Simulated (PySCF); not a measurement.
# U⁴⁶⁺, U⁴⁷⁺: ionisation energy in even-tempered 18s12p9d4f3g, part 2 of 2

Each state of uranium is computed at each level; their differences give the ionisation energy. How far do the methods differ?

PySCF 2.14.0; even-tempered 18s12p9d4f3g, no relativity, point nucleus. The scripts are equivalent inputs of a driver's runs.

### Step 3. U⁴⁷⁺

#### UHF

The input, input.py:

```python
from pyscf import gto, scf, dft, mp, cc
mol = gto.M(atom="U 0 0 0", charge=47, spin=1, symmetry="D2h",
            basis=gto.etbs([(0, 18, 5.6, 2.5), (1, 12, 7.3, 2.5), (2, 9, 7.3, 2.5), (3, 4, 37, 2.7), (4, 3, 55, 2.7)]))
mf = scf.UHF(mol)
mf.irrep_nelec = {'Ag': (8, 7), 'B1g': (2, 2), 'B2g': (2, 2), 'B3g': (2, 2), 'B1u': (3, 3), 'B2u': (3, 3), 'B3u': (3, 3)}
mf.kernel()
```

Log:

```text
damping factor = 0
level_shift factor = 0
DIIS = <class 'pyscf.scf.diis.CDIIS'>
diis_start_cycle = 1
diis_space = 10
diis_damp = 0
SCF conv_tol = 1e-09
SCF conv_tol_grad = None
number electrons alpha = 23  beta = 22
cycle= 1 E= -24200.9509750312  delta_E= -0.00536  |g|= 0.0394  |ddm|= 0.0225
cycle= 2 E= -24200.9510140669  delta_E= -3.9e-05  |g|= 0.0039  |ddm|= 0.00192
cycle= 3 E= -24200.9510145051  delta_E= -4.38e-07  |g|= 0.000115  |ddm|= 0.00022
cycle= 4 E= -24200.9510145054  delta_E= -2.84e-10  |g|= 7.98e-06  |ddm|= 5.7e-06
converged SCF energy = -24200.9510145054  <S^2> = 0.75018793  2S+1 = 2.0001879
```

It used 18 s of CPU time after the integrals (shared host).

Orbital energies by shell (radii are means over both spins):

```csv
shell,electrons,mean orbital energy (eV),spread (eV),rms radius (bohr)
1s α,1,-103324.5,0,0.0190
1s β,1,-103324.4,0,0.0190
2s α,1,-19905.9,0,0.0744
2s β,1,-19902.8,0,0.0744
2p α,3,-19308.8,3.120,0.0638
2p β,3,-19305.6,0.681,0.0638
3s α,1,-6664.8,0,0.181
3s β,1,-6663.0,0,0.181
3p α,3,-6379.3,4.952,0.172
3p β,3,-6377.6,3.115,0.172
3d α,5,-5857.8,5.566,0.150
3d β,5,-5854.8,7.592,0.150
4s α,1,-3044.4,0,0.358
4s β,1,-3037.2,0,0.358
4p α,3,-2908.8,6.439,0.356
4p β,3,-2900.1,3.945,0.356
4d α,5,-2665.7,8.222,0.344
4d β,4,-2661.0,5.951,0.344
```

⟨S²⟩ = 0.750, ⟨L²⟩ = 6.00.

Spin-orbit constants on these orbitals (cm⁻¹; bare nucleus, screened nucleus, mean field): 4d 173900, 155000, 152000. To first order in LS coupling the lowest level has J = 5/2 and lies 18.8 eV below the centre of the term.

A non-relativistic calculation at this Z misses sizeable relativistic shifts. Spin-orbit coupling, absent here, splits the open shell strongly.

#### LDA

The input, input.py:

```python
from pyscf import gto, scf, dft, mp, cc
mol = gto.M(atom="U 0 0 0", charge=47, spin=1, symmetry="D2h",
            basis=gto.etbs([(0, 18, 5.6, 2.5), (1, 12, 7.3, 2.5), (2, 9, 7.3, 2.5), (3, 4, 37, 2.7), (4, 3, 55, 2.7)]))
mf = dft.UKS(mol, xc="LDA,VWN")
mf.irrep_nelec = {'Ag': (8, 7), 'B1g': (2, 2), 'B2g': (2, 2), 'B3g': (2, 2), 'B1u': (3, 3), 'B2u': (3, 3), 'B3u': (3, 3)}
mf.kernel()
```

Log:

```text
damping factor = 0
level_shift factor = 0
DIIS = <class 'pyscf.scf.diis.CDIIS'>
diis_start_cycle = 1
diis_space = 10
diis_damp = 0
SCF conv_tol = 1e-09
SCF conv_tol_grad = None
number electrons alpha = 23  beta = 22
XC functionals = LDA,VWN
    P. A. M. Dirac.,  Math. Proc. Cambridge Philos. Soc. 26, 376 (1930)
    F. Bloch.,  Z. Phys. 57, 545 (1929)
    S. H. Vosko, L. Wilk, and M. Nusair.,  Can. J. Phys. 58, 1200 (1980)
cycle= 1 E= -24191.7909834228  delta_E= -0.0353  |g|= 0.0732  |ddm|= 0.169
cycle= 2 E= -24191.7909981139  delta_E= -1.47e-05  |g|= 0.00473  |ddm|= 0.0033
cycle= 3 E= -24191.7909981797  delta_E= -6.58e-08  |g|= 0.000132  |ddm|= 0.000203
cycle= 4 E= -24191.7909981798  delta_E= -8.37e-11  |g|= 1.53e-05  |ddm|= 5.77e-06
converged SCF energy = -24191.7909981798  <S^2> = 0.75001128  2S+1 = 2.0000113
```

CPU time 2.4 s on a shared host, the integrals not counted.

#### PBE

The input, input.py:

```python
from pyscf import gto, scf, dft, mp, cc
mol = gto.M(atom="U 0 0 0", charge=47, spin=1, symmetry="D2h",
            basis=gto.etbs([(0, 18, 5.6, 2.5), (1, 12, 7.3, 2.5), (2, 9, 7.3, 2.5), (3, 4, 37, 2.7), (4, 3, 55, 2.7)]))
mf = dft.UKS(mol, xc="PBE")
mf.irrep_nelec = {'Ag': (8, 7), 'B1g': (2, 2), 'B2g': (2, 2), 'B3g': (2, 2), 'B1u': (3, 3), 'B2u': (3, 3), 'B3u': (3, 3)}
mf.kernel()
```

Log:

```text
damping factor = 0
level_shift factor = 0
DIIS = <class 'pyscf.scf.diis.CDIIS'>
diis_start_cycle = 1
diis_space = 10
diis_damp = 0
SCF conv_tol = 1e-09
SCF conv_tol_grad = None
number electrons alpha = 23  beta = 22
XC functionals = PBE
    J. P. Perdew, K. Burke, and M. Ernzerhof.,  Phys. Rev. Lett. 77, 3865 (1996)
    J. P. Perdew, K. Burke, and M. Ernzerhof.,  Phys. Rev. Lett. 78, 1396 (1997)
    J. P. Perdew, K. Burke, and M. Ernzerhof.,  Phys. Rev. Lett. 77, 3865 (1996)
    J. P. Perdew, K. Burke, and M. Ernzerhof.,  Phys. Rev. Lett. 78, 1396 (1997)
cycle= 1 E= -24202.5559601436  delta_E= -0.0213  |g|= 0.0434  |ddm|= 0.116
cycle= 2 E= -24202.5559788924  delta_E= -1.87e-05  |g|= 0.00671  |ddm|= 0.00552
cycle= 3 E= -24202.5559793399  delta_E= -4.47e-07  |g|= 0.000891  |ddm|= 0.000671
cycle= 4 E= -24202.5559793443  delta_E= -4.43e-09  |g|= 6.41e-06  |ddm|= 4.4e-05
cycle= 5 E= -24202.5559793443  delta_E= -1.82e-11  |g|= 2.46e-07  |ddm|= 7.01e-07
converged SCF energy = -24202.5559793443  <S^2> = 0.75002166  2S+1 = 2.0000217
```

CPU time 4 s on a shared host, the integrals not counted.

#### PBE0

The input, input.py:

```python
from pyscf import gto, scf, dft, mp, cc
mol = gto.M(atom="U 0 0 0", charge=47, spin=1, symmetry="D2h",
            basis=gto.etbs([(0, 18, 5.6, 2.5), (1, 12, 7.3, 2.5), (2, 9, 7.3, 2.5), (3, 4, 37, 2.7), (4, 3, 55, 2.7)]))
mf = dft.UKS(mol, xc="PBE0")
mf.irrep_nelec = {'Ag': (8, 7), 'B1g': (2, 2), 'B2g': (2, 2), 'B3g': (2, 2), 'B1u': (3, 3), 'B2u': (3, 3), 'B3u': (3, 3)}
mf.kernel()
```

Log:

```text
damping factor = 0
level_shift factor = 0
DIIS = <class 'pyscf.scf.diis.CDIIS'>
diis_start_cycle = 1
diis_space = 10
diis_damp = 0
SCF conv_tol = 1e-09
SCF conv_tol_grad = None
number electrons alpha = 23  beta = 22
XC functionals = PBE0
    C. Adamo and V. Barone.,  J. Chem. Phys. 110, 6158 (1999)
    M. Ernzerhof and G. E. Scuseria.,  J. Chem. Phys. 110, 5029 (1999)
cycle= 1 E= -24202.8599172601  delta_E= -0.0131  |g|= 0.0358  |ddm|= 0.0828
cycle= 2 E= -24202.8599284333  delta_E= -1.12e-05  |g|= 0.00452  |ddm|= 0.00499
cycle= 3 E= -24202.8599286154  delta_E= -1.82e-07  |g|= 0.000637  |ddm|= 0.000388
cycle= 4 E= -24202.8599286178  delta_E= -2.37e-09  |g|= 7.57e-06  |ddm|= 3.38e-05
cycle= 5 E= -24202.8599286178  delta_E= 1.82e-11  |g|= 3.08e-07  |ddm|= 8.41e-07
converged SCF energy = -24202.8599286178  <S^2> = 0.75004721  2S+1 = 2.0000472
```

CPU time 8 s on a shared host, the integrals not counted.

#### r2SCAN

The input, input.py:

```python
from pyscf import gto, scf, dft, mp, cc
mol = gto.M(atom="U 0 0 0", charge=47, spin=1, symmetry="D2h",
            basis=gto.etbs([(0, 18, 5.6, 2.5), (1, 12, 7.3, 2.5), (2, 9, 7.3, 2.5), (3, 4, 37, 2.7), (4, 3, 55, 2.7)]))
mf = dft.UKS(mol, xc="R2SCAN")
mf.irrep_nelec = {'Ag': (8, 7), 'B1g': (2, 2), 'B2g': (2, 2), 'B3g': (2, 2), 'B1u': (3, 3), 'B2u': (3, 3), 'B3u': (3, 3)}
mf.kernel()
```

Log:

```text
damping factor = 0
level_shift factor = 0
DIIS = <class 'pyscf.scf.diis.CDIIS'>
diis_start_cycle = 1
diis_space = 10
diis_damp = 0
SCF conv_tol = 1e-09
SCF conv_tol_grad = None
number electrons alpha = 23  beta = 22
XC functionals = R2SCAN
    J. W. Furness, A. D. Kaplan, J. Ning, J. P. Perdew, and J. Sun.,  J. Phys. Chem. Lett. 11, 8208-8215 (2020)
    J. W. Furness, A. D. Kaplan, J. Ning, J. P. Perdew, and J. Sun.,  J. Phys. Chem. Lett. 11, 9248-9248 (2020)
    J. W. Furness, A. D. Kaplan, J. Ning, J. P. Perdew, and J. Sun.,  J. Phys. Chem. Lett. 11, 8208-8215 (2020)
    J. W. Furness, A. D. Kaplan, J. Ning, J. P. Perdew, and J. Sun.,  J. Phys. Chem. Lett. 11, 9248-9248 (2020)
cycle= 1 E= -24203.142270617  delta_E= -0.0116  |g|= 0.0335  |ddm|= 0.0836
cycle= 2 E= -24203.1422760262  delta_E= -5.41e-06  |g|= 0.0028  |ddm|= 0.00132
cycle= 3 E= -24203.1422760616  delta_E= -3.54e-08  |g|= 0.000288  |ddm|= 0.000111
cycle= 4 E= -24203.1422760621  delta_E= -4.69e-10  |g|= 1.25e-05  |ddm|= 1.6e-05
converged SCF energy = -24203.1422760621  <S^2> = 0.75005643  2S+1 = 2.0000564
```

It used 8.4 s of CPU time after the integrals (shared host).

#### PW91

The input, input.py:

```python
from pyscf import gto, scf, dft, mp, cc
mol = gto.M(atom="U 0 0 0", charge=47, spin=1, symmetry="D2h",
            basis=gto.etbs([(0, 18, 5.6, 2.5), (1, 12, 7.3, 2.5), (2, 9, 7.3, 2.5), (3, 4, 37, 2.7), (4, 3, 55, 2.7)]))
mf = dft.UKS(mol, xc="PW91,PW91")
mf.irrep_nelec = {'Ag': (8, 7), 'B1g': (2, 2), 'B2g': (2, 2), 'B3g': (2, 2), 'B1u': (3, 3), 'B2u': (3, 3), 'B3u': (3, 3)}
mf.kernel()
```

Log:

```text
damping factor = 0
level_shift factor = 0
DIIS = <class 'pyscf.scf.diis.CDIIS'>
diis_start_cycle = 1
diis_space = 10
diis_damp = 0
SCF conv_tol = 1e-09
SCF conv_tol_grad = None
number electrons alpha = 23  beta = 22
XC functionals = PW91,PW91
    J. P. Perdew. In P. Ziesche and H. Eschrig, editors, Proceedings of the 75. WE-Heraeus-Seminar and 21st Annual International Symposium on Electronic Structure of Solids, 11. Berlin, 1991. Akademie Verlag.
    J. P. Perdew, J. A. Chevary, S. H. Vosko, K. A. Jackson, M. R. Pederson, D. J. Singh, and C. Fiolhais.,  Phys. Rev. B 46, 6671 (1992)
    J. P. Perdew, J. A. Chevary, S. H. Vosko, K. A. Jackson, M. R. Pederson, D. J. Singh, and C. Fiolhais.,  Phys. Rev. B 48, 4978 (1993)
    J. P. Perdew. In P. Ziesche and H. Eschrig, editors, Proceedings of the 75. WE-Heraeus-Seminar and 21st Annual International Symposium on Electronic Structure of Solids, 11. Berlin, 1991. Akademie Verlag.
    J. P. Perdew, J. A. Chevary, S. H. Vosko, K. A. Jackson, M. R. Pederson, D. J. Singh, and C. Fiolhais.,  Phys. Rev. B 46, 6671 (1992)
    J. P. Perdew, J. A. Chevary, S. H. Vosko, K. A. Jackson, M. R. Pederson, D. J. Singh, and C. Fiolhais.,  Phys. Rev. B 48, 4978 (1993)
cycle= 1 E= -24204.248031484  delta_E= -0.0226  |g|= 0.0479  |ddm|= 0.12
cycle= 2 E= -24204.2480559497  delta_E= -2.45e-05  |g|= 0.00941  |ddm|= 0.00617
cycle= 3 E= -24204.2480567277  delta_E= -7.78e-07  |g|= 0.000727  |ddm|= 0.000801
cycle= 4 E= -24204.24805673  delta_E= -2.32e-09  |g|= 8.42e-06  |ddm|= 2.49e-05
cycle= 5 E= -24204.24805673  delta_E= -1.46e-11  |g|= 2.54e-07  |ddm|= 8.83e-07
converged SCF energy = -24204.24805673  <S^2> = 0.75002185  2S+1 = 2.0000218
```

It used 4 s of CPU time after the integrals (shared host).

#### TPSS

The input, input.py:

```python
from pyscf import gto, scf, dft, mp, cc
mol = gto.M(atom="U 0 0 0", charge=47, spin=1, symmetry="D2h",
            basis=gto.etbs([(0, 18, 5.6, 2.5), (1, 12, 7.3, 2.5), (2, 9, 7.3, 2.5), (3, 4, 37, 2.7), (4, 3, 55, 2.7)]))
mf = dft.UKS(mol, xc="TPSS")
mf.irrep_nelec = {'Ag': (8, 7), 'B1g': (2, 2), 'B2g': (2, 2), 'B3g': (2, 2), 'B1u': (3, 3), 'B2u': (3, 3), 'B3u': (3, 3)}
mf.kernel()
```

Log:

```text
damping factor = 0
level_shift factor = 0
DIIS = <class 'pyscf.scf.diis.CDIIS'>
diis_start_cycle = 1
diis_space = 10
diis_damp = 0
SCF conv_tol = 1e-09
SCF conv_tol_grad = None
number electrons alpha = 23  beta = 22
XC functionals = TPSS
    J. Tao, J. P. Perdew, V. N. Staroverov, and G. E. Scuseria.,  Phys. Rev. Lett. 91, 146401 (2003)
    J. P. Perdew, J. Tao, V. N. Staroverov, and G. E. Scuseria.,  J. Chem. Phys. 120, 6898 (2004)
    J. Tao, J. P. Perdew, V. N. Staroverov, and G. E. Scuseria.,  Phys. Rev. Lett. 91, 146401 (2003)
    J. P. Perdew, J. Tao, V. N. Staroverov, and G. E. Scuseria.,  J. Chem. Phys. 120, 6898 (2004)
cycle= 1 E= -24202.5842581423  delta_E= -0.0131  |g|= 0.0455  |ddm|= 0.0869
cycle= 2 E= -24202.5842681682  delta_E= -1e-05  |g|= 0.00308  |ddm|= 0.00313
cycle= 3 E= -24202.5842682045  delta_E= -3.63e-08  |g|= 4.23e-05  |ddm|= 0.000166
cycle= 4 E= -24202.5842682045  delta_E= -7.28e-12  |g|= 3.79e-06  |ddm|= 1.35e-06
converged SCF energy = -24202.5842682045  <S^2> = 0.75002916  2S+1 = 2.0000292
```

CPU time 8.5 s on a shared host, the integrals not counted.

#### MP2 (outer shells)

The input, input.py:

```python
from pyscf import gto, scf, dft, mp, cc
mol = gto.M(atom="U 0 0 0", charge=47, spin=1, symmetry="D2h",
            basis=gto.etbs([(0, 18, 5.6, 2.5), (1, 12, 7.3, 2.5), (2, 9, 7.3, 2.5), (3, 4, 37, 2.7), (4, 3, 55, 2.7)]))
mf = scf.UHF(mol)
mf.irrep_nelec = {'Ag': (8, 7), 'B1g': (2, 2), 'B2g': (2, 2), 'B3g': (2, 2), 'B1u': (3, 3), 'B2u': (3, 3), 'B3u': (3, 3)}
mf.kernel()
mp.UMP2(mf, frozen=14).kernel()
```

This step left no log, only its results.

It used 4.7 s of CPU time after the integrals (shared host).

With 17 electrons correlated, the MP2 correlation energy is -0.34539 hartree (-0.11267 same spin, -0.23272 opposite spin); the SCS form gives -0.31682. Largest pairs of shells: 4d-4d -0.1668, 4p-4d -0.1111, 4p-4p -0.0269, 4s-4d -0.0248, 4s-4p -0.0137.

Radial density 4πr²ρ of U⁴⁷⁺ at UHF:

```csv
r (bohr),density,spin density
0.000224,0.341,0.000
0.000378,0.939,0.000
0.000635,2.53,0.000
0.00107,6.62,0.000
0.00180,16.4,0.000
0.00302,37.0,0.000
0.00508,71.9,0.000
0.00855,109,0.000
0.0144,118,0.003
0.0242,113,0.038
0.0407,161,0.317
0.0684,155,1.313
0.115,158,1.184
0.194,84.5,0.554
0.326,75.9,4.162
0.548,8.50,0.427
0.921,0.0225,0.001
```

### Step 4. Orbital energies side by side

Highest occupied Hartree-Fock shell of each state: U⁴⁶⁺ 4d at -2593.3 eV; U⁴⁷⁺ 4d β at -2661.0 eV.

### Step 5. The energy differences

Ionisation energy: U⁴⁶⁺ [Kr] 4d10 (1S) → U⁴⁷⁺ [Kr] 4d9 (2D).

```
                method  value (eV)  less the reference (eV)  CPU time, both states (s)
                   UHF      2591.4                     -5.5                         34
                   LDA      2591.4                     -5.4                        4.8
                   PBE      2591.3                     -5.6                          8
                  PBE0      2591.9                     -4.9                         16
                r2SCAN      2592.4                     -4.4                         17
                  PW91      2591.5                     -5.3                        7.4
                  TPSS      2590.9                     -5.9                         17
    MP2 (outer shells)      2591.8                     -5.0                         44
SCS-MP2 (outer shells)      2591.7                     -5.1                         44
```

Reference: 2578 ± 4 eV (theoretical estimate listed by NIST; NIST Atomic Spectra Database, ionization energies). A first-order spin-orbit estimate (lowest level to lowest level, LS coupling) adds -18.847 eV; the last energy column includes it. The calculation is non-relativistic, so it cannot be held against the reference.

Times are CPU seconds on a shared host without the integrals; correlated rows include their Hartree-Fock run, whose time holds the symmetry-adapted start and any spin-orbit constants, while functionals begin from orbitals already made.

### Step 6. Outcome

This closing draws on all 2 parts.

| quantity | value |
| --- | --- |
| ionisation energy, U⁴⁶⁺ | UHF 2591.4, MP2 (outer shells) 2591.8 eV; reference 2578 ± 4 |

What this shows: The methods span 1.497 eV, from TPSS (2590.9) to r2SCAN (2592.4). The reference is uncertain or not like for like (spin-orbit coupling or other relativistic terms), so no ranking of close methods is drawn. The basis is finite, and no extrapolation was made.
